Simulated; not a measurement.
# Ti: energy landscapes, part 2 of 2

This session takes Ti and sets out to get the zone-centre phonons and trace the energy along mode 1.

DFT r2SCAN, scalar-relativistic, plane waves, PAW. The steps go on from the part before.

**7. At x = -0.130 Å**

Input file input.yaml:

```yaml
crystal:
  lattice:
    - [-1.641, 1.641, 1.641]
    - [1.641, -1.641, 1.641]
    - [3.282, 3.282, 0.0]
  atoms:
    - { symbol: Ti, position: [0.0280084953, -0.0280084953, 0.0] }
    - { symbol: Ti, position: [0.4719915047, 0.5280084953, 0.5] }
basis:
  ecutwfc: 500
kpoints:
  mp_grid: { grid: [18, 18, 10] }
hamiltonian:
  xc: r2scan
scf:
  occupations: { method: gaussian, width: 0.15 }
output:
  forces: true
  stress: true
  eigenvalues: true
```

Command:

```sh
$ dft run input.yaml --threads 2 --pin off --max-ram 5120MiB --backend cpu --events-out ev --progress --plain --runs-dir out
```

Log (excerpt; [...] marks lines left out):

```text
[...]
SCF converged after 6 iterations
Free energy (F): -5008.550484 eV
[...]
E sigma→0 (E₀):  -5008.530077 eV
Entropy (-TS):   -0.040812 eV (-20.406 meV/atom)
Fermi energy:    12.872662 eV
[...]
--- Forces (eV/Å), atoms counted from 1 ---
  atom   1  Ti    -0.24356542     0.24356542     0.00000000
  atom   2  Ti     0.24356542    -0.24356542     0.00000000
[...]
--- Stress (GPa, compression-positive) ---
       -2.597025      -1.820585       0.000000
       -1.820585      -2.597025       0.000000
       -0.000000      -0.000000      -3.028027
  P = ⅓ Tr σ = -2.7407 GPa (-27.407 kbar)
--- Band table (eV; the first three rows and the last of 546) ---
  k-point 0: bands = ["-46.1279", "-46.0009", "-21.6078", "-21.1250", "-20.9540", "-20.9453", "-20.9353", "-20.9235", "6.5346", "10.3272", "12.5640", "13.7676", "13.9038", "14.0563", "14.0598", "15.5808"]
[...]
```

Wall time 17 s (2 threads of Arm Neoverse V1, shared host); peak memory 0.66 GiB.

**8. x = 0.065 Å**

input.yaml: that of step 7 with these lines changed.

```diff
@@ -6,4 +6,4 @@
   atoms:
-    - { symbol: Ti, position: [0.0280084953, -0.0280084953, 0.0] }
-    - { symbol: Ti, position: [0.4719915047, 0.5280084953, 0.5] }
+    - { symbol: Ti, position: [-0.0140042476, 0.0140042476, 0.0] }
+    - { symbol: Ti, position: [0.5140042476, 0.4859957524, 0.5] }
 basis:
```

Command:

```sh
$ dft run input.yaml --threads 2 --pin off --max-ram 5120MiB --backend cpu --events-out ev --progress --plain --runs-dir out
```

Log (excerpt; [...] marks lines left out):

```text
Warning: RAYON_NUM_THREADS=2 ignored (pool sized by the plan → 2); use --threads N
[...]
[... 3 set-up lines as earlier in the session ...]
[...]
Crystal: 2 atoms, lattice volume = 35.352 Å³
Basis set: ecut = 500 eV, 873 PW (Γ), exchange–correlation on 96×96×144 points (64 copies of the dense FFT grid, shifted against one another)
Bands: 16, of which v1, the nominal top of the filled ones, is band 12 counted from 1 (11 counted from 0)
[... 2 set-up lines as earlier in the session ...]
k-points: 546 of 3240
[...]
SCF iter   1: F=—  HF=-5008.468155 eV  |F-HF|=—  |Δ(HF+E_count)|=         —  Δρ=1.52e-2  dr2=7.21e-2  dr2_τ=1.26e-2  ethr=1.77e-3  ⟨swp⟩=3.2  Hψ=36440  notcnv=0
[...]
SCF iter   6: F=-5008.505966 eV  HF=-5008.505966 eV  |F-HF|=1.42e-8  |Δ(HF+E_count)|=   3.53e-7  Δρ=1.41e-5  dr2=4.25e-8  dr2_τ=4.84e-9  ethr=4.17e-10  ⟨swp⟩=5.1  Hψ=36548  notcnv=0
[...]
SCF converged after 6 iterations
Free energy (F): -5008.505966 eV
[...]
E sigma→0 (E₀):  -5008.482564 eV
Entropy (-TS):   -0.046804 eV (-23.402 meV/atom)
Fermi energy:    12.865396 eV
[...]
--- Forces (eV/Å), atoms counted from 1 ---
  atom   1  Ti     0.21484135    -0.21484135     0.00000000
  atom   2  Ti    -0.21484135     0.21484135     0.00000000
[...]
--- Stress (GPa, compression-positive) ---
       -2.840052      -0.543721       0.000000
       -0.543721      -2.840052       0.000000
       -0.000000       0.000000      -2.744009
  P = ⅓ Tr σ = -2.8080 GPa (-28.080 kbar)
--- Band table (eV; the first three rows and the last of 546) ---
  k-point 0: bands = ["-46.1192", "-45.9922", "-21.5895", "-21.1282", "-20.9366", "-20.9348", "-20.9280", "-20.9273", "6.5316", "10.3260", "12.5466", "13.7723", "13.9583", "13.9968", "13.9995", "15.6805"]
[...]
```

It took 17 s on 2 threads of Arm Neoverse V1, shared host; peak memory 0.66 GiB.

**9. Point x = 0.228 Å**

input.yaml: that of step 8 with these lines changed.

```diff
@@ -6,4 +6,4 @@
   atoms:
-    - { symbol: Ti, position: [-0.0140042476, 0.0140042476, 0.0] }
-    - { symbol: Ti, position: [0.5140042476, 0.4859957524, 0.5] }
+    - { symbol: Ti, position: [-0.0490148668, 0.0490148668, 0.0] }
+    - { symbol: Ti, position: [0.5490148668, 0.4509851332, 0.5] }
 basis:
```

Command:

```sh
$ dft run input.yaml --threads 2 --pin off --max-ram 5120MiB --backend cpu --events-out ev --progress --plain --runs-dir out
```

Log (excerpt; [...] marks lines left out):

```text
[...]
SCF converged after 6 iterations
Free energy (F): -5008.597905 eV
[...]
E sigma→0 (E₀):  -5008.581915 eV
Entropy (-TS):   -0.031979 eV (-15.989 meV/atom)
Fermi energy:    12.902182 eV
[...]
--- Forces (eV/Å), atoms counted from 1 ---
  atom   1  Ti     0.06287937    -0.06287937     0.00000000
  atom   2  Ti    -0.06287937     0.06287937     0.00000000
[...]
--- Stress (GPa, compression-positive) ---
       -1.543286      -4.151165       0.000000
       -4.151165      -1.543286       0.000000
        0.000000       0.000000      -4.458033
  P = ⅓ Tr σ = -2.5149 GPa (-25.149 kbar)
--- Band table (eV; the first three rows and the last of 546) ---
  k-point 0: bands = ["-46.1307", "-46.0022", "-21.6306", "-21.1022", "-20.9708", "-20.9548", "-20.9399", "-20.9021", "6.5403", "10.3320", "12.6198", "13.7639", "13.7751", "14.1719", "14.2472", "15.3644"]
[...]
```

Wall time 17 s (2 threads of Arm Neoverse V1, shared host); peak memory 0.66 GiB.

**10. At x = 0.163 Å**

input.yaml: that of step 9 with these lines changed.

```diff
@@ -6,4 +6,4 @@
   atoms:
-    - { symbol: Ti, position: [-0.0490148668, 0.0490148668, 0.0] }
-    - { symbol: Ti, position: [0.5490148668, 0.4509851332, 0.5] }
+    - { symbol: Ti, position: [-0.0350106191, 0.0350106191, 0.0] }
+    - { symbol: Ti, position: [0.5350106191, 0.4649893809, 0.5] }
 basis:
```

Command:

```sh
$ dft run input.yaml --threads 2 --pin off --max-ram 5120MiB --backend cpu --events-out ev --progress --plain --runs-dir out
```

Log (excerpt; [...] marks lines left out):

```text
[...]
SCF converged after 6 iterations
Free energy (F): -5008.571495 eV
[...]
E sigma→0 (E₀):  -5008.552630 eV
Entropy (-TS):   -0.037729 eV (-18.864 meV/atom)
Fermi energy:    12.880382 eV
[...]
--- Forces (eV/Å), atoms counted from 1 ---
  atom   1  Ti     0.20876996    -0.20876996     0.00000000
  atom   2  Ti    -0.20876996     0.20876996     0.00000000
[...]
--- Stress (GPa, compression-positive) ---
       -2.343727      -2.621398       0.000000
       -2.621398      -2.343727       0.000000
        0.000000       0.000000      -3.369775
  P = ⅓ Tr σ = -2.6857 GPa (-26.857 kbar)
--- Band table (eV; the first three rows and the last of 546) ---
  k-point 0: bands = ["-46.1304", "-46.0032", "-21.6165", "-21.1199", "-20.9621", "-20.9487", "-20.9379", "-20.9180", "6.5363", "10.3280", "12.5786", "13.7656", "13.8664", "14.0941", "14.1101", "15.5152"]
[...]
```

It took 17 s on 2 threads of Arm Neoverse V1, shared host; peak memory 0.66 GiB.

**11. At x = 0.098 Å**

input.yaml: that of step 10 with these lines changed.

```diff
@@ -6,4 +6,4 @@
   atoms:
-    - { symbol: Ti, position: [-0.0350106191, 0.0350106191, 0.0] }
-    - { symbol: Ti, position: [0.5350106191, 0.4649893809, 0.5] }
+    - { symbol: Ti, position: [-0.0210063715, 0.0210063715, 0.0] }
+    - { symbol: Ti, position: [0.5210063715, 0.4789936285, 0.5] }
 basis:
```

Command:

```sh
$ dft run input.yaml --threads 2 --pin off --max-ram 5120MiB --backend cpu --events-out ev --progress --plain --runs-dir out
```

Log (excerpt; [...] marks lines left out):

```text
Warning: RAYON_NUM_THREADS=2 ignored (pool sized by the plan → 2); use --threads N
[...]
[... 3 set-up lines as earlier in the session ...]
[...]
Crystal: 2 atoms, lattice volume = 35.352 Å³
Basis set: ecut = 500 eV, 873 PW (Γ), exchange–correlation on 96×96×144 points (64 copies of the dense FFT grid, shifted against one another)
Bands: 16, of which v1, the nominal top of the filled ones, is band 12 counted from 1 (11 counted from 0)
[... 2 set-up lines as earlier in the session ...]
k-points: 546 of 3240
[...]
SCF iter   1: F=—  HF=-5008.489257 eV  |F-HF|=—  |Δ(HF+E_count)|=         —  Δρ=1.55e-2  dr2=7.54e-2  dr2_τ=1.28e-2  ethr=1.77e-3  ⟨swp⟩=3.2  Hψ=36289  notcnv=0
[...]
SCF iter   6: F=-5008.527617 eV  HF=-5008.527617 eV  |F-HF|=1.16e-10  |Δ(HF+E_count)|=   3.89e-7  Δρ=1.27e-5  dr2=3.00e-8  dr2_τ=3.88e-9  ethr=4.17e-10  ⟨swp⟩=5.0  Hψ=37161  notcnv=0
[...]
SCF converged after 6 iterations
Free energy (F): -5008.527617 eV
[...]
E sigma→0 (E₀):  -5008.505736 eV
Entropy (-TS):   -0.043761 eV (-21.881 meV/atom)
Fermi energy:    12.867993 eV
[...]
--- Forces (eV/Å), atoms counted from 1 ---
  atom   1  Ti     0.24838764    -0.24838764     0.00000000
  atom   2  Ti    -0.24838764     0.24838764     0.00000000
[...]
--- Stress (GPa, compression-positive) ---
       -2.760564      -1.112364      -0.000000
       -1.112364      -2.760564       0.000000
        0.000000       0.000000      -2.821542
  P = ⅓ Tr σ = -2.7809 GPa (-27.809 kbar)
--- Band table (eV; the first three rows and the last of 546) ---
  k-point 0: bands = ["-46.1241", "-45.9971", "-21.5986", "-21.1276", "-20.9445", "-20.9414", "-20.9319", "-20.9268", "6.5330", "10.3267", "12.5534", "13.7700", "13.9347", "14.0220", "14.0240", "15.6366"]
[...]
```

Wall time 17 s (2 threads of Arm Neoverse V1, shared host); peak memory 0.66 GiB.

**12. x = 0.033 Å**

input.yaml: that of step 11 with these lines changed.

```diff
@@ -6,4 +6,4 @@
   atoms:
-    - { symbol: Ti, position: [-0.0210063715, 0.0210063715, 0.0] }
-    - { symbol: Ti, position: [0.5210063715, 0.4789936285, 0.5] }
+    - { symbol: Ti, position: [-0.0070021238, 0.0070021238, 0.0] }
+    - { symbol: Ti, position: [0.5070021238, 0.4929978762, 0.5] }
 basis:
```

Command:

```sh
$ dft run input.yaml --threads 2 --pin off --max-ram 5120MiB --backend cpu --events-out ev --progress --plain --runs-dir out
```

Log (excerpt; [...] marks lines left out):

```text
Warning: RAYON_NUM_THREADS=2 ignored (pool sized by the plan → 2); use --threads N
[...]
[... 3 set-up lines as earlier in the session ...]
[...]
Crystal: 2 atoms, lattice volume = 35.352 Å³
Basis set: ecut = 500 eV, 873 PW (Γ), exchange–correlation on 96×96×144 points (64 copies of the dense FFT grid, shifted against one another)
Bands: 16, of which v1, the nominal top of the filled ones, is band 12 counted from 1 (11 counted from 0)
[... 2 set-up lines as earlier in the session ...]
k-points: 546 of 3240
[...]
SCF iter   1: F=—  HF=-5008.452293 eV  |F-HF|=—  |Δ(HF+E_count)|=         —  Δρ=1.48e-2  dr2=6.87e-2  dr2_τ=1.25e-2  ethr=1.77e-3  ⟨swp⟩=3.2  Hψ=36536  notcnv=0
[...]
SCF iter   6: F=-5008.489720 eV  HF=-5008.489720 eV  |F-HF|=3.08e-8  |Δ(HF+E_count)|=   2.90e-7  Δρ=1.45e-5  dr2=5.19e-8  dr2_τ=4.34e-9  ethr=4.17e-10  ⟨swp⟩=5.1  Hψ=35934  notcnv=0
[...]
SCF converged after 6 iterations
Free energy (F): -5008.489720 eV
[...]
E sigma→0 (E₀):  -5008.464803 eV
Entropy (-TS):   -0.049834 eV (-24.917 meV/atom)
Fermi energy:    12.862604 eV
[...]
--- Forces (eV/Å), atoms counted from 1 ---
  atom   1  Ti     0.12918542    -0.12918542     0.00000000
  atom   2  Ti    -0.12918542     0.12918542     0.00000000
[...]
--- Stress (GPa, compression-positive) ---
       -2.850125      -0.139531       0.000000
       -0.139531      -2.850125      -0.000000
        0.000000       0.000000      -2.772844
  P = ⅓ Tr σ = -2.8244 GPa (-28.244 kbar)
--- Band table (eV; the first three rows and the last of 546) ---
  k-point 0: bands = ["-46.1144", "-45.9873", "-21.5821", "-21.1276", "-20.9313", "-20.9269", "-20.9253", "-20.9248", "6.5304", "10.3250", "12.5433", "13.7741", "13.9737", "13.9833", "13.9843", "15.7101"]
[...]
```

It took 18 s on 2 threads of Arm Neoverse V1, shared host; peak memory 0.66 GiB.

**13. All points together**

The scan, with free energies counted from the undisturbed cell:

| x (Å) | ΔE (meV/cell) | force along the mode (eV/Å) | pressure (GPa) |
| --- | --- | --- | --- |
| -0.260 | -115.5 | 0.114 | -2.4 |
| -0.130 | -66.9 | -0.689 | -2.7 |
| 0.000 | 0.0 | 0.000 | -2.8 |
| 0.033 | -6.1 | 0.365 | -2.8 |
| 0.065 | -22.4 | 0.608 | -2.8 |
| 0.098 | -44.0 | 0.703 | -2.8 |
| 0.163 | -87.9 | 0.591 | -2.7 |
| 0.195 | -104.5 | 0.417 | -2.6 |
| 0.228 | -114.3 | 0.178 | -2.5 |

Not run, since symmetry makes them alike: 0.260 repeats -0.260, -0.195 repeats 0.195, 0.130 repeats -0.130, -0.065 repeats 0.065. Energy, pressure and gap are the same there.

**14. Summary of results**

What follows sums up all 2 parts.

| quantity | value |
| --- | --- |
| modes | 6 from 185i to 150 cm⁻¹ |
| harmonic wavenumber of the mode (freezing in a mode) | 185i cm⁻¹ |
| the same from the force at an amplitude of 0.033 Å (freezing in a mode) | 179i cm⁻¹ |
| lowest sampled point (freezing in a mode) | 115.5 meV/cell below the start, at x = -0.260 Å |

1 mode is unstable at this geometry, the strongest at 185i cm⁻¹. Freezing in a mode: the force at the smallest amplitude gives 179i cm⁻¹ against 185i cm⁻¹ from the phonon run, so the curve is close to a parabola there. Cell and other modes are frozen, so the relaxed gain would be larger.
